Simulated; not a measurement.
# Al2O3: random displacements, part 2 of 2

This session takes Al2O3 and sets out to compute energies and forces of randomly disturbed cells.

DFT PBE, scalar-relativistic, plane waves, PAW. The steps go on from the part before.

## (5) At rms move = 0.487 Å

Contents of input.yaml:

```yaml
crystal:
  lattice:
    - [2.3667590402, 1.3272737134, 4.6031124886]
    - [-2.3912854404, 1.404039454, 4.5922329024]
    - [0.0542178814, -2.9631941607, 4.671255493]
  atoms:
    - { symbol: Al, position: [0.9856040802, 0.7938476794, 0.7922248833] }
    - { symbol: Al, position: [0.561065271, 0.5996691082, 0.7396402536] }
    - { symbol: Al, position: [0.117313382, 0.2646372513, 0.0139354984] }
    - { symbol: Al, position: [0.2568807179, 0.3760335684, 0.3992288322] }
    - { symbol: O, position: [0.0032493733, 0.4400646062, 0.7575734713] }
    - { symbol: O, position: [0.7339504473, 0.1403619969, 0.3531725193] }
    - { symbol: O, position: [0.5766650181, 0.7313590028, 0.0549210672] }
    - { symbol: O, position: [1.0189237, 0.500130742, 0.3475643342] }
    - { symbol: O, position: [0.1570990311, 0.9410954646, 0.5894408558] }
    - { symbol: O, position: [0.5892489791, 0.21280058, 0.9522982848] }
basis:
  ecutwfc: 420
kpoints:
  mp_grid: { grid: [6, 6, 6] }
hamiltonian:
  xc: pbe
scf:
  occupations: { method: gaussian, width: 0.05 }
output:
  forces: true
  stress: true
  eigenvalues: true
```

Launch:

```sh
> dft run input.yaml --threads 2 --pin off --max-ram 5120MiB --backend cpu --events-out ev --progress --plain --runs-dir out
```

What it wrote, cut to the lines that bear on the results:

```text
Warning: RAYON_NUM_THREADS=2 ignored (pool sized by the plan → 2); use --threads N
[...]
Pseudopotentials: kind: paw
Pseudopotential: Al, paw, valence charge 3, recommended cutoff 420 eV (normal), Al.paw
Pseudopotential: O, paw, valence charge 6, recommended cutoff 420 eV (normal), O.paw
Functional definition: PBE
[...]
Crystal: 10 atoms, lattice volume = 95.152 Å³
Basis set: ecut = 420 eV, 1847 PW (Γ), exchange–correlation on 72×72×80 points (8 copies of the dense FFT grid, shifted against one another)
Bands: 34, of which v1, the nominal top of the filled ones, is band 24 counted from 1 (23 counted from 0)
Symmetry: 1 space group operations
Space group: P1 (ITA 1), of the structure as read, at distance tolerance 4.6e-5 Å
k-points: 112 of 216 (time reversal used)
[...]
SCF converged after 7 iterations
Free energy (F): -5528.344175 eV
[...]
E sigma→0 (E₀):  -5528.344103 eV
Entropy (-TS):   -0.000144 eV (-0.014 meV/atom)
Fermi energy:    8.243312 eV
[...]
--- Forces (eV/Å), atoms counted from 1 ---
  atom   1  Al   -12.22123537   -67.21524877   -35.53549242
  atom   2  Al     0.21906593     5.15898491     3.71359096
  atom   3  Al    12.34994429   -16.20595146     7.94509132
  atom   4  Al    61.87717748     2.14772778    51.02681957
  atom   5  O     -3.85765750     8.72055389    -5.00435383
  atom   6  O      0.54241265    -1.53052060     0.17651401
  atom   7  O     -4.02324621    -0.57412749    -2.40525112
  atom   8  O    -60.49750605     4.41747331   -54.77709471
[...]
--- Stress (GPa, compression-positive) ---
      101.685252     -22.599046      65.089806
      -22.599056     149.974589      39.780178
       65.089757      39.780364     116.352469
  P = ⅓ Tr σ = 122.6708 GPa (1226.708 kbar)
--- Band table (eV; the first three rows and the last of 112) ---
[...]
```

Wall time 16 s (2 threads of Arm Neoverse V2, shared host); peak memory 0.51 GiB.

## (6) Point rms move = 0.043 Å

Contents of input.yaml:

```yaml
crystal:
  lattice:
    - [2.4153452635, 1.3573665882, 4.3459602826]
    - [-2.1509746318, 1.2501266063, 4.2346842678]
    - [0.0393127673, -2.8941026319, 4.3812720503]
  atoms:
    - { symbol: Al, position: [0.8472377415, 0.8508076279, 0.8569028383] }
    - { symbol: Al, position: [0.6534879094, 0.6434777071, 0.6526032509] }
    - { symbol: Al, position: [0.1425032646, 0.1482867634, 0.1533896889] }
    - { symbol: Al, position: [0.3566256469, 0.3479455887, 0.3458786522] }
    - { symbol: O, position: [0.0586971827, 0.4573677668, 0.7414002647] }
    - { symbol: O, position: [0.7363581431, 0.0598529295, 0.4498327894] }
    - { symbol: O, position: [0.4385543461, 0.7546418797, 0.0532264911] }
    - { symbol: O, position: [0.9367662442, 0.556978307, 0.2519363347] }
    - { symbol: O, position: [0.2660682902, 0.9332649694, 0.5497871298] }
    - { symbol: O, position: [0.5637012313, 0.2473764606, 0.94504256] }
basis:
  ecutwfc: 420
kpoints:
  mp_grid: { grid: [6, 6, 6] }
hamiltonian:
  xc: pbe
scf:
  occupations: { method: gaussian, width: 0.05 }
output:
  forces: true
  stress: true
  eigenvalues: true
```

Launch:

```sh
> dft run input.yaml --threads 2 --pin off --max-ram 5120MiB --backend cpu --events-out ev --progress --plain --runs-dir out
```

What it wrote, cut to the lines that bear on the results:

```text
[...]
SCF converged after 6 iterations
Free energy (F): -5568.722110 eV
[...]
E sigma→0 (E₀):  -5568.722110 eV
Fermi energy:    11.395610 eV
[...]
--- Forces (eV/Å), atoms counted from 1 ---
  atom   1  Al     0.46468064     0.82879652     0.06797334
  atom   2  Al     0.05651411     0.33471889    -0.11823023
  atom   3  Al    -0.19208202    -0.30459172    -0.12554051
  atom   4  Al    -0.79679587    -0.28698930     0.01837728
  atom   5  O      0.91773754    -0.87820235    -0.46273239
  atom   6  O      0.44010546     0.81654995     0.96364775
  atom   7  O      0.31380404     0.08526620    -0.07437475
  atom   8  O      0.24260594     0.29205731     0.25605107
[...]
--- Stress (GPa, compression-positive) ---
       30.943972     -10.714323      -9.225050
      -10.714279       6.995651       8.036209
       -9.225014       8.036193      15.130904
  P = ⅓ Tr σ = 17.6902 GPa (176.902 kbar)
--- Band table (eV; the first three rows and the last of 112) ---
[...]
```

It took 13 s on 2 threads of Arm Neoverse V2, shared host; peak memory 0.47 GiB.

## (7) Point rms move = 0.347 Å

Contents of input.yaml:

```yaml
crystal:
  lattice:
    - [2.6715733823, 1.1147903308, 4.7172608666]
    - [-2.3650555098, 0.9563585982, 4.599064071]
    - [0.016053031, -2.9854623886, 4.9483015667]
  atoms:
    - { symbol: Al, position: [0.9906430574, 0.8424824758, 0.7085225196] }
    - { symbol: Al, position: [0.6757351316, 0.6125351676, 0.6099570136] }
    - { symbol: Al, position: [0.0929162199, 0.1788941013, 0.2005100011] }
    - { symbol: Al, position: [0.2812921274, 0.4110689465, 0.365779673] }
    - { symbol: O, position: [0.028542068, 0.4352871681, 0.7657520211] }
    - { symbol: O, position: [0.7700352418, 0.0283294028, 0.4645560501] }
    - { symbol: O, position: [0.4377701363, 0.8243705316, 0.0185375179] }
    - { symbol: O, position: [0.873956215, 0.5315418018, 0.3303838155] }
    - { symbol: O, position: [0.2160606652, 0.9530645689, 0.5537926755] }
    - { symbol: O, position: [0.6330491374, 0.1824258356, 0.9822087126] }
basis:
  ecutwfc: 420
kpoints:
  mp_grid: { grid: [6, 6, 6] }
hamiltonian:
  xc: pbe
scf:
  occupations: { method: gaussian, width: 0.05 }
output:
  forces: true
  stress: true
  eigenvalues: true
```

Launch:

```sh
> dft run input.yaml --threads 2 --pin off --max-ram 5120MiB --backend cpu --events-out ev --progress --plain --runs-dir out
```

What it wrote, cut to the lines that bear on the results:

```text
Warning: RAYON_NUM_THREADS=2 ignored (pool sized by the plan → 2); use --threads N
[...]
[... 4 set-up lines as earlier in the session ...]
[...]
Crystal: 10 atoms, lattice volume = 95.688 Å³
Basis set: ecut = 420 eV, 1877 PW (Γ), exchange–correlation on 80×72×80 points (8 copies of the dense FFT grid, shifted against one another)
Bands: 34, of which v1, the nominal top of the filled ones, is band 24 counted from 1 (23 counted from 0)
[... 2 set-up lines as earlier in the session ...]
k-points: 112 of 216 (time reversal used)
[...]
SCF iter   7: F=-5548.522040 eV  HF=-5548.522040 eV  |F-HF|=7.36e-9  |Δ(HF+E_count)|=   3.53e-9  Δρ=4.06e-6  dr2=1.49e-8  ethr=2.08e-10  ⟨swp⟩=11.0  Hψ=18936  notcnv=0
[...]
SCF converged after 7 iterations
Free energy (F): -5548.522040 eV
[...]
E sigma→0 (E₀):  -5548.522040 eV
Fermi energy:    8.703008 eV
[...]
--- Forces (eV/Å), atoms counted from 1 ---
  atom   1  Al   -19.42727237   -49.54388909   -41.61420759
  atom   2  Al    -7.19058018    -9.61552635     8.72666071
  atom   3  Al     1.90355136     8.66589900    -2.22003452
  atom   4  Al     2.09049129     2.32619407     1.46091614
  atom   5  O      1.42172097     0.91333476     2.08708855
  atom   6  O     -0.79741673    -0.22052174    -2.16939991
  atom   7  O     -0.02959159    -4.60531007    -1.50714626
  atom   8  O      7.83350110    10.38848714    -6.09418170
[...]
--- Stress (GPa, compression-positive) ---
        9.641702      22.538505      18.882689
       22.538438      98.553152      51.882520
       18.882621      51.882553      51.618885
  P = ⅓ Tr σ = 53.2712 GPa (532.712 kbar)
--- Band table (eV; the first three rows and the last of 112) ---
[...]
```

Wall time 15 s (2 threads of Arm Neoverse V2, shared host); peak memory 0.51 GiB.

## (8) At rms move = 0.225 Å

Contents of input.yaml:

```yaml
crystal:
  lattice:
    - [2.4902328216, 1.5299025428, 4.0359246664]
    - [-2.726337195, 1.3341023196, 4.2278284005]
    - [-0.287620154, -2.8851447721, 4.138584861]
  atoms:
    - { symbol: Al, position: [0.9119035747, 0.8090866309, 0.7969861302] }
    - { symbol: Al, position: [0.6111603842, 0.6536035438, 0.6558260524] }
    - { symbol: Al, position: [0.1554203639, 0.200804385, 0.1393330883] }
    - { symbol: Al, position: [0.358788389, 0.3384617926, 0.3178425202] }
    - { symbol: O, position: [0.0043529939, 0.4347805448, 0.809319741] }
    - { symbol: O, position: [0.7700947482, 0.0507426606, 0.4522285955] }
    - { symbol: O, position: [0.434471843, 0.7165330771, 0.102496226] }
    - { symbol: O, position: [0.9525269568, 0.5376203134, 0.2758909991] }
    - { symbol: O, position: [0.2275766583, 1.0167770795, 0.5325251021] }
    - { symbol: O, position: [0.573704088, 0.2415899723, 0.9175515451] }
basis:
  ecutwfc: 420
kpoints:
  mp_grid: { grid: [6, 6, 6] }
hamiltonian:
  xc: pbe
scf:
  occupations: { method: gaussian, width: 0.05 }
output:
  forces: true
  stress: true
  eigenvalues: true
```

Launch:

```sh
> dft run input.yaml --threads 2 --pin off --max-ram 5120MiB --backend cpu --events-out ev --progress --plain --runs-dir out
```

What it wrote, cut to the lines that bear on the results:

```text
Warning: RAYON_NUM_THREADS=2 ignored (pool sized by the plan → 2); use --threads N
[...]
[... 4 set-up lines as earlier in the session ...]
[...]
Crystal: 10 atoms, lattice volume = 92.821 Å³
Basis set: ecut = 420 eV, 1823 PW (Γ), exchange–correlation on 72×72×72 points (8 copies of the dense FFT grid, shifted against one another)
Bands: 34, of which v1, the nominal top of the filled ones, is band 24 counted from 1 (23 counted from 0)
[... 1 set-up line as earlier in the session ...]
Space group: P1 (ITA 1), of the structure as read, at distance tolerance 4.5e-5 Å
k-points: 112 of 216 (time reversal used)
[...]
SCF iter   7: F=-5563.537920 eV  HF=-5563.537920 eV  |F-HF|=4.35e-9  |Δ(HF+E_count)|=   1.81e-8  Δρ=8.32e-6  dr2=5.66e-8  ethr=2.08e-10  ⟨swp⟩=8.8  Hψ=18186  notcnv=0
[...]
SCF converged after 7 iterations
Free energy (F): -5563.537920 eV
[...]
E sigma→0 (E₀):  -5563.537920 eV
Fermi energy:    9.134870 eV
[...]
--- Forces (eV/Å), atoms counted from 1 ---
  atom   1  Al    -2.81109359    -2.58769989     2.84497190
  atom   2  Al     1.70521093     1.12846731     0.70305645
  atom   3  Al     1.55417592    -1.64585235    -6.09408192
  atom   4  Al    -0.28491729     1.85488531     7.86923269
  atom   5  O     -0.01310511     2.49279490    -0.80229808
  atom   6  O     -0.88640323    -0.10791850    -2.84942138
  atom   7  O     -0.27858002     1.80590377    -0.02866546
  atom   8  O     -1.51651185     2.31706814    -0.67707937
[...]
--- Stress (GPa, compression-positive) ---
      -10.160308     -15.545367       9.974190
      -15.545345      -1.669679       3.434299
        9.974213       3.434314      39.347207
  P = ⅓ Tr σ = 9.1724 GPa (91.724 kbar)
--- Band table (eV; the first three rows and the last of 112) ---
[...]
```

Run time: 14 s. Hardware: 2 threads of Arm Neoverse V2, shared host; peak memory 0.5 GiB.

## (9) All points together

All points in order; energies are free energies above the reference cell:

```
rms move (Å)  ΔE (meV/atom)  largest force (eV/Å)  shortest distance (Å)  pressure (GPa)  gap on the mesh (eV)
       0.000            0.0                  0.00                   1.87             0.0                  5.85
       0.043           88.7                  1.35                   1.75            17.7                  6.26
       0.225          607.1                  8.09                   1.67             9.2                  3.32
       0.329         1436.1                 31.05                   1.35            49.8                  2.24
       0.347         2108.7                 67.56                   1.20            53.3                  1.69
       0.487         4126.5                 81.73                   1.15           122.7                  0.10
```

## (10) What came out

The summary covers parts 1 to 2.

| quantity | value |
| --- | --- |
| costliest cell | 4126.5 meV/atom at an rms move of 0.487 Å |

In words: The cost runs from 88.7 to 4126.5 meV/atom. Energy over the square of the rms move lies between 12.0 and 47.1 eV/Å² per atom; a harmonic solid under isotropic random moves would keep it roughly constant, while strain and close contacts change it. The gap on the mesh stays between 0.10 and 6.26 eV. Where forces pass 15 eV/Å atoms stand far too close, the PAW spheres overlap strongly and those numbers are rough.
